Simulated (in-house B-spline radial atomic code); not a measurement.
# Tm¹⁸⁺: ionisation energy by several methods

Wanted: one ionisation energy, Tm¹⁸⁺ to configuration [Kr] 4d10 4f4, up the ladder of functionals.

Program: in-house B-spline radial atomic code version 1. Level of theory: scalar-relativistic (X2C), several functionals, spin-polarised; spherical all-electron atom at the radial basis limit. These are calculated values, not measurements, unless marked.

## 1. The system

```
element       : thulium (Z = 69)
charge        : +18
electrons     : 51
configuration : [Kr] 4d10 4f5
nucleus       : Fermi, rms radius 5.226 fm
```

Outer shells as boxes (Hund's rule):

[Kr] 4d10 4f5
```
[Kr] core
4d [↑↓][↑↓][↑↓][↑↓][↑↓]
4f [↑ ][↑ ][↑ ][↑ ][↑ ][  ][  ]
```

Where spins are not typed, each open shell is filled with up spins first.

## 2. PW91

Input settings:

```ini
Z = 69
electrons = 51.0
configuration = [Kr] 4d10 4f5
hamiltonian = x2c
method = pw91,pw91
spin_polarised = True
nucleus = fermi
rms_radius = 5.2256
mass_number = 169
atomic_mass = 168.934218956
speed_of_light = 137.035999084
```

Results of the run (chosen fields of its result record, rounded):

```text
{
  "status": "converged",
  "scf [iteration, energy, orbital gradient]": [
    [1, -13380.4582848, 3.05],
    [2, -13433.3217217, 1.44],
    [3, -13450.8995468, 0.384],
    [4, -13452.2612315, 0.0988],
    [5, -13452.3199496, 0.0512],
    [6, -13452.3459893, 0.00321],
    [7, -13452.346052, 0.000162],
    [8, -13452.3460522, 1.97e-06],
    [9, -13452.3460522, 1.41e-07]
  ],
  "energy [hartree]": {"total": -13452.3460522, "kinetic": 14915.0358397, "nuclear": -32484.0113107, "coulomb": 4390.81936098, "xc": -274.189942107},
  "orbitals [hartree, bohr; first row names the columns]": [
    ["name", "occ", "eps", "<r>", "<r^2>", "<1/r>", "r_max"],
    ["1s up", 1.0, -2189.2917, 0.019251, 0.00051613, 85.763, 0.011711],
    ["1s down", 1.0, -2189.2924, 0.019251, 0.00051613, 85.763, 0.011711],
    ["2s up", 1.0, -383.33144, 0.084156, 0.008432, 19.908, 0.071747],
    ["2s down", 1.0, -383.32781, 0.084154, 0.0084315, 19.908, 0.071747],
    ["2p up", 3.0, -341.26836, 0.074922, 0.0068714, 17.157, 0.058017],
    ["2p down", 3.0, -341.26597, 0.074919, 0.0068708, 17.157, 0.058017],
    ["3s up", 1.0, -99.361038, 0.22048, 0.055688, 7.1657, 0.20347],
    ["3s down", 1.0, -99.22449, 0.22028, 0.055587, 7.1743, 0.20336],
    ["3p up", 3.0, -86.555714, 0.21958, 0.055974, 6.4219, 0.20005],
    ["3p down", 3.0, -86.420129, 0.21933, 0.055851, 6.4299, 0.19991],
    ["3d up", 5.0, -70.330128, 0.19978, 0.046818, 6.0134, 0.16329],
    ["3d down", 5.0, -70.226248, 0.19949, 0.046675, 6.0206, 0.16315],
    ["4s up", 1.0, -32.465341, 0.48574, 0.26587, 3.052, 0.45997],
    ["4s down", 1.0, -32.214745, 0.48617, 0.26633, 3.047, 0.46007],
    ["4p up", 3.0, -28.104902, 0.50902, 0.29374, 2.7526, 0.47807],
    ["4p down", 3.0, -27.861315, 0.50964, 0.29445, 2.7473, 0.4782],
    ["4d up", 5.0, -22.213095, 0.53314, 0.32639, 2.4796, 0.48746],
    ["4d down", 5.0, -21.974275, 0.53429, 0.32785, 2.473, 0.48773],
    ["4f up", 5.0, -15.694548, 0.55032, 0.35338, 2.1615, 0.4461]
  ],
  "sum_r [bohr^k]": {"-1": 485.5177, "1": 16.52679, "2": 8.308158},
  "radius_at_0.001 [bohr]": 1.596,
  "radius_enclosing [bohr]": {"0.5": 0.2569, "0.9": 0.6525, "0.99": 0.9754},
  "slater [hartree]": {
    "F0(4d up,4d up)": 1.6849,
    "F2(4d up,4d up)": 0.86152,
    "F4(4d up,4d up)": 0.58122,
    "F0(4d up,4d down)": 1.6831,
    "F2(4d up,4d down)": 0.86077,
    "F4(4d up,4d down)": 0.58064,
    "F0(4d up,4f up)": 1.6566,
    "F2(4d up,4f up)": 0.8314,
    "F4(4d up,4f up)": 0.5411,
    "G1(4d up,4f up)": 0.94155,
    "G3(4d up,4f up)": 0.61752,
    "G5(4d up,4f up)": 0.44439,
    "F0(4d down,4d down)": 1.6814,
    "F2(4d down,4d down)": 0.86002,
    "F4(4d down,4d down)": 0.58007,
    "F0(4d down,4f up)": 1.655,
    "F2(4d down,4f up)": 0.83078,
    "F4(4d down,4f up)": 0.54067,
    "F0(4f up,4f up)": 1.6473,
    "F2(4f up,4f up)": 0.84586,
    "F4(4f up,4f up)": 0.54526,
    "F6(4f up,4f up)": 0.39674
  },
  "ionisation_energy [hartree]": 16.4029073
}
```

It took 0.21 s on 1 thread, shared host.

The run also solves the next ion with the same method; the record keeps the difference, ionisation_energy. radius_at_0.001 is where the density falls to 0.001 electrons per bohr³.

Radial density 4πr²n(r) and radial functions P(r) = rR(r):

```csv
r (bohr),4πr²n,4d down,4f up
0.00156,16.38,0.0001,0.0000
0.00227,26.37,0.0001,0.0000
0.00331,40.85,0.0004,0.0000
0.00481,59.33,0.0011,0.0000
0.00700,79.08,0.0029,0.0000
0.0102,93.21,0.0079,0.0001
0.0148,94.07,0.0205,0.0003
0.0215,84.33,0.0517,0.0011
0.0313,85.12,0.1236,0.0041
0.0455,110.6,0.2695,0.0145
0.0662,123.8,0.5151,0.0467
0.0963,99.58,0.8032,0.1353
0.140,103.7,0.8910,0.3377
0.204,101.5,0.4076,0.7018
0.296,52.76,-0.6384,1.1435
0.431,56.99,-1.4771,1.3984
0.626,37.76,-1.3135,1.1961
0.911,6.664,-0.5626,0.6480
1.32,0.2953,-0.1025,0.1858
1.93,0.001956,-0.0049,0.0185
```

On the record's full grid the radial density has clear maxima near r = 0.012, 0.066, 0.17, 0.43 bohr.

X-ray form factor of the spherical density:

```csv
sinθ/λ (1/Å),f (electrons)
0,51.000
0.1,50.394
0.2,48.646
0.3,45.953
0.4,42.597
0.6,35.130
0.8,28.309
1,23.135
1.4,17.284
1.8,14.217
2.5,9.942
4,5.281
6,3.505
```

## 3. Hartree-Fock

Changes to the settings of step 2:

```diff
@@ -4,3 +4,3 @@
 hamiltonian = x2c
-method = pw91,pw91
+method = hf
 spin_polarised = True
```

Result record:

```text
{
  "status": "converged",
  "scf [iteration, energy, orbital gradient]": [
    [1, -13376.2660819, 3.03],
    [2, -13437.0567813, 1.1],
    [3, -13446.7523029, 0.354],
    [4, -13447.7847936, 0.116],
    [5, -13447.881064, 0.0399],
    [6, -13447.8979804, 0.00321],
    [7, -13447.8980331, 0.000291],
    [8, -13447.8980334, 2e-05],
    [9, -13447.8980334, 1.08e-06],
    [10, -13447.8980334, 7.69e-08]
  ],
  "energy [hartree]": {"total": -13447.8980334, "kinetic": 14910.1334288, "nuclear": -32479.030025, "coulomb": 4389.42673635, "exact_exchange": -268.428173566},
  "orbitals [hartree, bohr; first row names the columns]": [
    ["name", "occ", "eps", "<r>"],
    ["1s up", 1.0, -2210.3395, 0.019246],
    ["1s down", 1.0, -2210.3414, 0.019246],
    ["2s up", 1.0, -391.74748, 0.084079],
    ["2s down", 1.0, -391.73985, 0.084074],
    ["2p up", 3.0, -348.4229, 0.074957],
    ["2p down", 3.0, -348.41706, 0.074951],
    ["3s up", 1.0, -103.39917, 0.21991],
    ["3s down", 1.0, -103.16632, 0.21955],
    ["3p up", 3.0, -89.980703, 0.21922],
    ["3p down", 3.0, -89.718141, 0.21872],
    ["3d up", 5.0, -72.998772, 0.19975],
    ["3d down", 5.0, -72.716474, 0.19894],
    ["4s up", 1.0, -34.379389, 0.48645],
    ["4s down", 1.0, -33.918844, 0.48699],
    ["4p up", 3.0, -29.732166, 0.50878],
    ["4p down", 3.0, -29.238538, 0.50992],
    ["4d up", 5.0, -23.368579, 0.53257],
    ["4d down", 5.0, -22.74309, 0.53554],
    ["4f up", 5.0, -16.440891, 0.54932]
  ],
  "sum_r [bohr^k]": {"-1": 485.4278, "1": 16.51983, "2": 8.292183},
  "ionisation_energy [hartree]": 16.3525701
}
```

Run time: 0.29 s. Hardware: 1 thread, shared host.

## 4. LDA (PW92)

Changes to the settings of step 3:

```diff
@@ -4,3 +4,3 @@
 hamiltonian = x2c
-method = hf
+method = lda,pw
 spin_polarised = True
```

Result record:

```text
{
  "status": "converged",
  "scf [iteration, energy, orbital gradient]": [
    [1, -13369.6265158, 3.09],
    [2, -13421.887315, 1.47],
    [3, -13440.015293, 0.405],
    [4, -13441.4092907, 0.102],
    [5, -13441.4693402, 0.0537],
    [6, -13441.4959195, 0.00328],
    [7, -13441.4959835, 0.000201],
    [8, -13441.4959837, 3.29e-06],
    [9, -13441.4959837, 2e-07]
  ],
  "energy [hartree]": {"total": -13441.4959838, "kinetic": 14897.4754526, "nuclear": -32465.4149493, "coulomb": 4389.66322433, "xc": -263.219711349},
  "orbitals [hartree, bohr; first row names the columns]": [
    ["name", "occ", "eps", "<r>"],
    ["1s up", 1.0, -2186.93, 0.019269],
    ["1s down", 1.0, -2186.9308, 0.019269],
    ["2s up", 1.0, -382.98197, 0.084221],
    ["2s down", 1.0, -382.97564, 0.084218],
    ["2p up", 3.0, -341.12935, 0.074949],
    ["2p down", 3.0, -341.12492, 0.074946],
    ["3s up", 1.0, -99.268562, 0.22072],
    ["3s down", 1.0, -99.129116, 0.22053],
    ["3p up", 3.0, -86.523109, 0.21973],
    ["3p down", 3.0, -86.385021, 0.21951],
    ["3d up", 5.0, -70.327227, 0.19985],
    ["3d down", 5.0, -70.219348, 0.19959],
    ["4s up", 1.0, -32.419536, 0.48601],
    ["4s down", 1.0, -32.175168, 0.48644],
    ["4p up", 3.0, -28.076173, 0.50926],
    ["4p down", 3.0, -27.83881, 0.50989],
    ["4d up", 5.0, -22.202199, 0.53328],
    ["4d down", 5.0, -21.970482, 0.53437],
    ["4f up", 5.0, -15.699316, 0.55006]
  ],
  "sum_r [bohr^k]": {"-1": 485.2096, "1": 16.53134, "2": 8.313291},
  "ionisation_energy [hartree]": 16.4078098
}
```

Run time: 0.17 s. Hardware: 1 thread, shared host.

## 5. revTPSS

Changes to the settings of step 4:

```diff
@@ -4,3 +4,3 @@
 hamiltonian = x2c
-method = lda,pw
+method = revtpss,revtpss
 spin_polarised = True
```

Result record:

```text
{
  "status": "converged",
  "scf [iteration, energy, orbital gradient]": [
    [1, -13449.3366761, 0.113],
    [2, -13449.3401408, 0.00207],
    [3, -13449.3401569, 0.000825],
    [4, -13449.3401583, 0.000358],
    [5, -13449.3401586, 6.33e-05],
    [6, -13449.3401586, 8.08e-06],
    [7, -13449.3401586, 1.67e-06],
    [8, -13449.3401586, 2.04e-07]
  ],
  "energy [hartree]": {"total": -13449.3401586, "kinetic": 14910.8191626, "nuclear": -32479.1134581, "coulomb": 4390.11010588, "xc": -271.155968996},
  "orbitals [hartree, bohr; first row names the columns]": [
    ["name", "occ", "eps", "<r>"],
    ["1s up", 1.0, -2190.6742, 0.019245],
    ["1s down", 1.0, -2190.6749, 0.019245],
    ["2s up", 1.0, -383.49618, 0.084136],
    ["2s down", 1.0, -383.49378, 0.084135],
    ["2p up", 3.0, -341.22285, 0.074939],
    ["2p down", 3.0, -341.22102, 0.074938],
    ["3s up", 1.0, -99.441342, 0.22038],
    ["3s down", 1.0, -99.329355, 0.22015],
    ["3p up", 3.0, -86.568238, 0.21957],
    ["3p down", 3.0, -86.44817, 0.2193],
    ["3d up", 5.0, -70.315554, 0.19983],
    ["3d down", 5.0, -70.214003, 0.19953],
    ["4s up", 1.0, -32.51637, 0.48602],
    ["4s down", 1.0, -32.271421, 0.48649],
    ["4p up", 3.0, -28.134783, 0.50929],
    ["4p down", 3.0, -27.891115, 0.50986],
    ["4d up", 5.0, -22.218926, 0.53317],
    ["4d down", 5.0, -21.967634, 0.53427],
    ["4f up", 5.0, -15.673719, 0.54975]
  ],
  "sum_r [bohr^k]": {"-1": 485.4423, "1": 16.52629, "2": 8.304484},
  "ionisation_energy [hartree]": 16.3809707
}
```

Wall time 0.37 s (1 thread, shared host).

Meta-GGA runs start from a PBE run whose iterations are not counted.

## 6. PBE

Changes to the settings of step 5:

```diff
@@ -4,3 +4,3 @@
 hamiltonian = x2c
-method = revtpss,revtpss
+method = pbe,pbe
 spin_polarised = True
```

Result record:

```text
{
  "status": "converged",
  "scf [iteration, energy, orbital gradient]": [
    [1, -13379.1606409, 3.05],
    [2, -13432.0488013, 1.43],
    [3, -13449.5307382, 0.385],
    [4, -13450.8902064, 0.0965],
    [5, -13450.9494875, 0.051],
    [6, -13450.9755242, 0.00323],
    [7, -13450.9755877, 0.000171],
    [8, -13450.9755879, 2.08e-06],
    [9, -13450.9755879, 1.39e-07]
  ],
  "energy [hartree]": {"total": -13450.9755879, "kinetic": 14913.6040776, "nuclear": -32482.3203127, "coulomb": 4390.54716358, "xc": -272.806516411},
  "orbitals [hartree, bohr; first row names the columns]": [
    ["name", "occ", "eps", "<r>"],
    ["1s up", 1.0, -2189.0772, 0.019251],
    ["1s down", 1.0, -2189.0779, 0.019251],
    ["2s up", 1.0, -383.28856, 0.084158],
    ["2s down", 1.0, -383.28522, 0.084156],
    ["2p up", 3.0, -341.21088, 0.074927],
    ["2p down", 3.0, -341.20872, 0.074925],
    ["3s up", 1.0, -99.348937, 0.22048],
    ["3s down", 1.0, -99.212052, 0.22027],
    ["3p up", 3.0, -86.539157, 0.21958],
    ["3p down", 3.0, -86.403109, 0.21933],
    ["3d up", 5.0, -70.314892, 0.19979],
    ["3d down", 5.0, -70.211049, 0.19949],
    ["4s up", 1.0, -32.462681, 0.48576],
    ["4s down", 1.0, -32.210748, 0.4862],
    ["4p up", 3.0, -28.101091, 0.50904],
    ["4p down", 3.0, -27.856277, 0.50967],
    ["4d up", 5.0, -22.208473, 0.53315],
    ["4d down", 5.0, -21.968046, 0.53431],
    ["4f up", 5.0, -15.688805, 0.55031]
  ],
  "sum_r [bohr^k]": {"-1": 485.493, "1": 16.52718, "2": 8.307847},
  "ionisation_energy [hartree]": 16.3970082
}
```

Wall time 0.19 s (1 thread, shared host).

## 7. Results

| method | rung | total energy (hartree) | ΔSCF (eV) | −ε highest (eV) | ΔSCF less tabulated (eV) |
| --- | --- | --- | --- | --- | --- |
| LDA (PW92) | LDA | -13441.4960 | 446.48 | 427.20 (4f up) | -13.52 |
| PW91 | GGA | -13452.3461 | 446.35 | 427.07 (4f up) | -13.65 |
| PBE | GGA | -13450.9756 | 446.19 | 426.91 (4f up) | -13.81 |
| revTPSS | meta-GGA | -13449.3402 | 445.75 | 426.50 (4f up) | -14.25 |
| Hartree-Fock | Hartree-Fock | -13447.8980 | 444.98 | 447.38 (4f up) | -15.02 |

Tables give 460 ± 24 eV (tabulated theoretical; NIST Atomic Spectra Database) for the ionisation energy. LDA (PW92) misses by -13.52 eV, the least, and Hartree-Fock by -15.02 eV (3.3 %), the most. The table's own uncertainty is as large as these misses, so the order means little. All methods miss on the same side by much the same amount, which points to something that they share. Relativistic terms that these runs lack can be as large as the gaps between close methods, so the nearest may be so by luck. PBE is off by -13.81 eV. Spin-orbit coupling is left out. Open shells are averaged (over orientations, and over spins where the run is restricted), while tables refer to the lowest levels. For the semilocal functionals minus the highest level recovers only 96 % of their own ΔSCF value, a mark of self-interaction.

Members of this set that are not shown: 2 used exact exchange with fractional occupations of an open shell, which is unsound here.

What each method cost (CPU seconds, one thread, shared host; runs marked * also made radial tables):

| method | CPU time | miss (eV) |
| --- | --- | --- |
| LDA (PW92) | 0.17 s | -13.52 |
| PBE | 0.19 s | -13.81 |
| PW91* | 0.21 s | -13.65 |
| Hartree-Fock | 0.29 s | -15.02 |
| revTPSS | 0.37 s | -14.25 |
